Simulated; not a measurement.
# Kr²⁺ in [Ar] 3d10 4s2 4p4: an all-electron calculation

Aim: the levels, the sizes of the orbitals and the parts of the energy of the krypton ion Kr2+.

Method: scalar-relativistic Kohn-Sham, r2SCAN, spin-polarised, spherical densities, finite nucleus; open shells are filled with parallel spins first. Code: a radial shooting solver on a logarithmic mesh, Libxc functionals.

**1. What is computed**

* element: krypton (Z = 36)
* charge: +2
* electrons: 34
* configuration: [Ar] 3d10 4s2 4p4
* nuclear rms radius: 4.1884 fm

Outer shells as boxes (Hund's rule):

Kr²⁺
```
[Ar] core
3d [↑↓][↑↓][↑↓][↑↓][↑↓]
4s [↑↓]
4p [↑↓][↑ ][↑ ]
```

**2. Self-consistent calculation**

Input:

```text
Z 36
configuration [Ar] 3d10 4s2 4p4
relativity scalar-relativistic
functional r2scan,r2scan
spin polarised
nucleus finite rms 4.1884 fm
c 137.035999084
```

The run is started by

```sh
$ python run_ks.py task.json out
```

All runs below come from this command, one after another.

**Question.** What will this run give?

**Answer**, as computed:

```
                        quantity                     value
                    total energy       -2789.29503 hartree
exchange-correlation share of it                    3.45 %
                            −T/E                    1.0229
          highest occupied level       4p down, -29.846 eV
    most extended occupied level  4p down, <r> = 1.74 bohr
 radius at density 0.001 e/bohr³                 3.46 bohr
    maxima of the radial density                         3
         ionisation energy, NIST           35.84 (exp.) eV
```

The radial density shows 3 maxima for 4 occupied principal shells; where shells overlap, one shows as a shoulder or not at all. Relativity lifts −T/E to 1.023. Minus the highest eigenvalue, 29.846 eV, is 83 % of the tabulated ionisation energy (35.84 eV); the potential of a semilocal functional falls off too fast, so its top eigenvalue is too shallow. Open shells are spherical and high-spin; term and fine-structure splittings are not resolved.

**Sources of the measured values.**

From NIST: ionisation energy of Kr²⁺ 35.838 ± 0.02 eV.

Time and hardware: the run behind this took 0.21 s on one thread of Arm Neoverse N1. The host was shared, so the time is rough.
